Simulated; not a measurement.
# BGeH5O: one molecule under many settings

Aim: run BGeH5O under a spread of inputs, and see what each costs and gives.

Method: the settings change from run to run; program: unnamed code, Gaussian basis.

### 1 The molecule

The structure was relaxed beforehand with PBE0-D4 in a triple-zeta def2 set.

SMILES `[BH2][GeH2][OH]`, 8 atoms, charge 0, spin multiplicity 1.

Atoms are counted from 1 here; the program's logs count them from 0.

Bond lengths: B1–Ge2 2.050 Å, B1–H4 1.193 Å, B1–H5 1.195 Å, Ge2–O3 1.791 Å, Ge2–H6 1.549 Å, Ge2–H7 1.549 Å, O3–H8 0.959 Å. Angles: Ge2–B1–H4 121.4°, Ge2–B1–H5 119.5°, H4–B1–H5 119.1°, B1–Ge2–O3 108.1°, B1–Ge2–H6 112.2°, B1–Ge2–H7 112.1°, O3–Ge2–H6 108.7°, O3–Ge2–H7 108.7°, H6–Ge2–H7 106.8°, Ge2–O3–H8 112.5°.

### 2 r2SCAN/def2-mTZVP

Set apart from the defaults: charge +1, multiplicity 2, atoms shaken by 0.08 Å, rVV10 dispersion.

Input file in.yaml:

```yaml
crystal:
  periodic: [false, false, false]
  atoms:
    - {symbol: B, position_ang: [-1.168441, 0.655709, -0.759095]}
    - {symbol: Ge, position_ang: [0.645876, -0.026454, 0.266030]}
    - {symbol: O, position_ang: [0.180805, -1.589709, 0.815889]}
    - {symbol: H, position_ang: [-2.082235, -0.129824, -0.974462]}
    - {symbol: H, position_ang: [-1.155661, 1.839344, -1.252263]}
    - {symbol: H, position_ang: [0.856418, 1.041520, 1.334952]}
    - {symbol: H, position_ang: [1.757076, 0.122314, -0.712814]}
    - {symbol: H, position_ang: [1.093962, -2.104410, 1.404322]}
basis:
  gaussian: {orbitals: def2-mTZVP}
total_charge: 1
magnetization: {spin_polarized: true, initial_magnetization: 1}
hamiltonian: {xc: {name: r2SCAN}, dispersion: rvv10}
output: {forces: true}
```

Command:

```sh
$ dft run in.yaml --threads 2 --pin off --events-out ev --progress --plain --max-ram 4352MiB
```

Log, cut to the lines that bear on the results:

```text
Functional definition: r2SCAN+rVV10
  name "r2SCAN+rVV10"
  cite "Furness, Kaplan, Ning, Perdew & Sun, J. Phys. Chem. Lett. 11, 8208 (2020) doi:10.1021/acs.jpclett.0c02405"
  cite "Furness, Kaplan, Ning, Perdew & Sun, J. Phys. Chem. Lett. 11, 9248 (2020) doi:10.1021/acs.jpclett.0c03077"
  cite "Vydrov & Van Voorhis, J. Chem. Phys. 133, 244103 (2010) doi:10.1063/1.3521275"
  cite "Sabatini, Gorni & de Gironcoli, Phys. Rev. B 87, 041108(R) (2013) doi:10.1103/PhysRevB.87.041108"
  cite "Ning et al., Phys. Rev. B 106, 075422 (2022) doi:10.1103/PhysRevB.106.075422"
  parent "r2scan"
[...]
889 factors; their error is unknown
[...]
mean field -59308.18745509 eV, -2179.5356884412 hartree, gradient 1.3e-5 eV, S^2 0.754038; 3 other end points of the search recorded, 0 dependent functions left out
[...]
reference -59308.18746951 eV, -2179.5356889712 hartree; 25, 24 occupied and 69, 70 virtual orbitals, 889 factors
Total energy: -59308.18746951 eV, -2179.5356889712 hartree
Atom 0 at    -1.168441     0.655709    -0.759095 Å, force    -1.863511     1.733961    -1.912026 eV/Å
Atom 1 at     0.645876    -0.026454     0.266030 Å, force     0.688235     0.348840     0.475716 eV/Å
Atom 2 at     0.180805    -1.589709     0.815889 Å, force     3.765803    -2.618066     2.967768 eV/Å
Atom 3 at    -2.082235    -0.129824    -0.974462 Å, force     0.946700    -0.025819     0.660643 eV/Å
Atom 4 at    -1.155661     1.839344    -1.252263 Å, force     0.626875    -1.498341     1.058746 eV/Å
Atom 5 at     0.856418     1.041520     1.334952 Å, force    -0.653117     0.353422     0.411621 eV/Å
Atom 6 at     1.757076     0.122314    -0.712814 Å, force     0.459331    -0.219628    -0.960570 eV/Å
Atom 7 at     1.093962    -2.104410     1.404322 Å, force    -3.970316     1.925632    -2.701899 eV/Å
Dipole moment:    -0.110608     0.344693    -0.174985 e Å
```

Run time: 12 s. Hardware: 2 threads of Arm Neoverse V1, shared host.

Largest force 5.463 eV/Å, ⟨S²⟩ 0.754.

### 3 HSE06/cc-pVTZ-DK

This run has charge +1, multiplicity 2, atoms shaken by 0.03 Å, density fitting with cc-pVTZ-jkfit, D3(BJ) dispersion, the search for lower states set to full.

Input file in.yaml:

```yaml
crystal:
  periodic: [false, false, false]
  atoms:
    - {symbol: B, position_ang: [-1.127571, 0.624162, -0.755537]}
    - {symbol: Ge, position_ang: [0.562374, 0.097648, 0.220428]}
    - {symbol: O, position_ang: [0.278934, -1.666705, 0.755183]}
    - {symbol: H, position_ang: [-2.035460, -0.117657, -0.908120]}
    - {symbol: H, position_ang: [-1.153467, 1.766754, -1.277622]}
    - {symbol: H, position_ang: [0.883283, 0.954238, 1.478721]}
    - {symbol: H, position_ang: [1.839932, 0.083685, -0.649971]}
    - {symbol: H, position_ang: [0.986646, -1.971779, 1.223886]}
basis:
  gaussian: {orbitals: cc-pVTZ-DK, fitting: {mean_field: cc-pVTZ-jkfit}}
total_charge: 1
magnetization: {spin_polarized: true, initial_magnetization: 1}
hamiltonian: {xc: {name: HSE06}, dispersion: d3bj}
scf: {lower_state_search: full}
output: {forces: true}
```

Same command.

Log:

```text
Functional definition: HSE06
  name "HSE06"
  cite "Heyd, Scuseria & Ernzerhof, J. Chem. Phys. 118, 8207 (2003) doi:10.1063/1.1564060"
  cite "Krukau, Vydrov, Izmaylov & Scuseria, J. Chem. Phys. 125, 224106 (2006) doi:10.1063/1.2404663"
  cite "Heyd & Scuseria, J. Chem. Phys. 120, 7274 (2004) doi:10.1063/1.1668634"
  cite "Ernzerhof & Perdew, J. Chem. Phys. 109, 3313 (1998) doi:10.1063/1.476928"
  cite "Perdew, Burke & Ernzerhof, Phys. Rev. Lett. 77, 3865 (1996) doi:10.1103/PhysRevLett.77.3865"
  parent pbe
  parameter a = 0.25
  parameter omega = 0.11/bohr
  # The whole range is PBE's own exchange, as in plane waves. The composition of these papers is wPBEh.
  exchange = pbe_x - a*pbe_x_sr(omega) + a*exact_x_sr(omega)
  correlation = pbe_c
515 factors; integrals over basis functions are off by at most 7.2e-1 eV
515 factors; integrals over basis functions are off by at most 1.8e-7 eV
mean field evaluation 1: about -59883.2876 eV, gradient 6.4e1 eV
mean field evaluation 2: about -59883.2881 eV, gradient 6.4e1 eV
mean field evaluation 4: about -59890.9198 eV, gradient 3.0e1 eV
mean field evaluation 8: about -59897.2153 eV, gradient 1.4e0 eV
mean field evaluation 16: about -59897.2365 eV, gradient 8.1e-2 eV
mean field evaluation 32: about -59897.2542 eV, gradient 5.9e-5 eV
mean field evaluation 64: about -59897.1964 eV, gradient 3.3e0 eV
mean field evaluation 96: about -59856.4920 eV, gradient 4.1e1 eV
mean field evaluation 128: about -59897.2474 eV, gradient 5.2e-1 eV
mean field -59897.25418087 eV, -2201.1834913300 hartree, gradient 5.3e-6 eV, S^2 0.759776; 9 other end points of the search recorded, 0 dependent functions left out
the calculation of the forces begins
reference -59897.25422357 eV, -2201.1834928991 hartree; 25, 24 occupied and 148, 149 virtual orbitals, 515 factors
Total energy: -59897.33599877 eV, -2201.1864980823 hartree
Relativity: scalar
Atom 0 at    -1.127571     0.624162    -0.755537 Å, force    -0.663037     1.409143    -1.489532 eV/Å
Atom 1 at     0.562374     0.097648     0.220428 Å, force    -0.556841     0.646417     0.736097 eV/Å
Atom 2 at     0.278934    -1.666705     0.755183 Å, force    -2.701393     1.962727    -2.901191 eV/Å
Atom 3 at    -2.035460    -0.117657    -0.908120 Å, force    -0.013399    -0.207164     0.224757 eV/Å
Atom 4 at    -1.153467     1.766754    -1.277622 Å, force     0.208981    -1.141639     0.770755 eV/Å
Atom 5 at     0.883283     0.954238     1.478721 Å, force     0.272484    -0.562634    -0.080865 eV/Å
Atom 6 at     1.839932     0.083685    -0.649971 Å, force     0.170451    -0.326399    -0.206878 eV/Å
Atom 7 at     0.986646    -1.971779     1.223886 Å, force     3.282756    -1.780452     2.946857 eV/Å
Dipole moment:     0.232869    -0.061446     0.066560 e Å
```

Run time: 39 s. Hardware: 2 threads of Arm Neoverse V1, shared host; peak memory 0.71 GiB.

Largest force 4.757 eV/Å, ⟨S²⟩ 0.760.

### 4 HSE06/cc-pVTZ

This run has a point charge of 0.50 e beside it, relativity set to none.

Input file in.yaml:

```yaml
crystal:
  periodic: [false, false, false]
  atoms:
    - {symbol: B, position_ang: [-1.134121, 0.674947, -0.808128]}
    - {symbol: Ge, position_ang: [0.537483, 0.067198, 0.210213]}
    - {symbol: O, position_ang: [0.278784, -1.621944, 0.747033]}
    - {symbol: H, position_ang: [-2.065375, -0.053110, -0.965532]}
    - {symbol: H, position_ang: [-1.180121, 1.781537, -1.255947]}
    - {symbol: H, position_ang: [0.818140, 0.946309, 1.454034]}
    - {symbol: H, position_ang: [1.809630, 0.119031, -0.671781]}
    - {symbol: H, position_ang: [1.027781, -1.970968, 1.234208]}
basis:
  gaussian: {orbitals: cc-pVTZ, point_charges: [{charge: 0.50, position_ang: [5.246, -0.166, 0.905]}]}
hamiltonian: {xc: {name: HSE06}, pseudopotentials: {relativity: none}}
output: {forces: true}
```

The command is unchanged.

Log, cut to the lines that bear on the results:

```text
Functional definition: HSE06
  name "HSE06"
  cite "Heyd, Scuseria & Ernzerhof, J. Chem. Phys. 118, 8207 (2003) doi:10.1063/1.1564060"
  cite "Krukau, Vydrov, Izmaylov & Scuseria, J. Chem. Phys. 125, 224106 (2006) doi:10.1063/1.2404663"
  cite "Heyd & Scuseria, J. Chem. Phys. 120, 7274 (2004) doi:10.1063/1.1668634"
  cite "Ernzerhof & Perdew, J. Chem. Phys. 109, 3313 (1998) doi:10.1063/1.476928"
  cite "Perdew, Burke & Ernzerhof, Phys. Rev. Lett. 77, 3865 (1996) doi:10.1103/PhysRevLett.77.3865"
  parent pbe
[...]
  # The whole range is PBE's own exchange, as in plane waves. The composition of these papers is wPBEh.
[...]
1093 factors; their error is unknown
97 factors; integrals over basis functions are off by at most 5.8e-7 eV
[...]
mean field -59313.82914236 eV, -2179.7430166242 hartree, gradient 1.9e-5 eV, S^2 0.000000; 0 other end points of the search recorded, 0 dependent functions left out
[...]
reference -59313.82918383 eV, -2179.7430181484 hartree; 25, 25 occupied and 148, 148 virtual orbitals, 1093 factors
Total energy: -59313.82918383 eV, -2179.7430181484 hartree
Atom 0 at    -1.134121     0.674947    -0.808128 Å, force    -0.078879     0.069119    -0.094192 eV/Å
Atom 1 at     0.537483     0.067198     0.210213 Å, force    -0.213593    -0.113321     0.079825 eV/Å
Atom 2 at     0.278784    -1.621944     0.747033 Å, force     0.178178     0.088367    -0.011238 eV/Å
Atom 3 at    -2.065375    -0.053110    -0.965532 Å, force     0.057554     0.008025     0.033066 eV/Å
Atom 4 at    -1.180121     1.781537    -1.255947 Å, force     0.020173    -0.040252     0.027160 eV/Å
Atom 5 at     0.818140     0.946309     1.454034 Å, force     0.050615     0.003421     0.000905 eV/Å
Atom 6 at     1.809630     0.119031    -0.671781 Å, force     0.105572     0.000878    -0.018957 eV/Å
Atom 7 at     1.027781    -1.970968     1.234208 Å, force    -0.114036    -0.030101    -0.000512 eV/Å
Dipole moment:     0.012663     0.166854    -0.012642 e Å
```

Wall time 4.3 s (2 threads of Arm Neoverse V1, shared host).

Largest force 0.255 eV/Å, dipole 0.81 D.

### 5 B3LYP/pcseg-2

Set apart from the defaults: relativity set to none, the search for lower states set to off.

Edit in.yaml of step 4 so:

```diff
@@ -12,4 +12,5 @@
 basis:
-  gaussian: {orbitals: cc-pVTZ, point_charges: [{charge: 0.50, position_ang: [5.246, -0.166, 0.905]}]}
-hamiltonian: {xc: {name: HSE06}, pseudopotentials: {relativity: none}}
+  gaussian: {orbitals: pcseg-2}
+hamiltonian: {xc: {name: B3LYP}, pseudopotentials: {relativity: none}}
+scf: {lower_state_search: off}
 output: {forces: true}
```

The command is unchanged.

Log, cut to the lines that bear on the results:

```text
Functional definition: B3LYP
  name "B3LYP"
  cite "Stephens, Devlin, Chabalowski & Frisch, J. Phys. Chem. 98, 11623 (1994) doi:10.1021/j100096a001"
  cite "Becke, Phys. Rev. A 38, 3098 (1988) doi:10.1103/PhysRevA.38.3098"
  cite "Lee, Yang & Parr, Phys. Rev. B 37, 785 (1988) doi:10.1103/PhysRevB.37.785"
  cite "Vosko, Wilk & Nusair, Can. J. Phys. 58, 1200 (1980) doi:10.1139/p80-159"
[...]
972 factors; their error is unknown
[...]
mean field -59326.38142084 eV, -2180.2043043504 hartree, gradient 2.7e-6 eV, S^2 0.000000; 0 other end points of the search recorded, 0 dependent functions left out
[...]
reference -59326.38172276 eV, -2180.2043154456 hartree; 25, 25 occupied and 148, 148 virtual orbitals, 972 factors
Total energy: -59326.38172276 eV, -2180.2043154456 hartree
Atom 0 at    -1.134121     0.674947    -0.808128 Å, force    -0.199902     0.071034    -0.121361 eV/Å
Atom 1 at     0.537483     0.067198     0.210213 Å, force     0.073263     0.315222    -0.088857 eV/Å
Atom 2 at     0.278784    -1.621944     0.747033 Å, force     0.003766    -0.263118     0.104311 eV/Å
Atom 3 at    -2.065375    -0.053110    -0.965532 Å, force     0.103408     0.085795     0.016073 eV/Å
Atom 4 at    -1.180121     1.781537    -1.255947 Å, force     0.004840    -0.123485     0.049610 eV/Å
Atom 5 at     0.818140     0.946309     1.454034 Å, force     0.009144    -0.003060     0.010777 eV/Å
Atom 6 at     1.809630     0.119031    -0.671781 Å, force     0.013120    -0.005838     0.003315 eV/Å
Atom 7 at     1.027781    -1.970968     1.234208 Å, force    -0.007639    -0.076552     0.026133 eV/Å
Dipole moment:     0.160684     0.182649     0.004594 e Å
Checks for a lower state left out: stability, starts, cluster_reference, orbital_swaps, neighbouring_geometries, increment
```

Wall time 2.9 s (2 threads of Arm Neoverse V1, shared host).

Largest force 0.336 eV/Å, dipole 1.17 D.

[end of part 1 of 2]
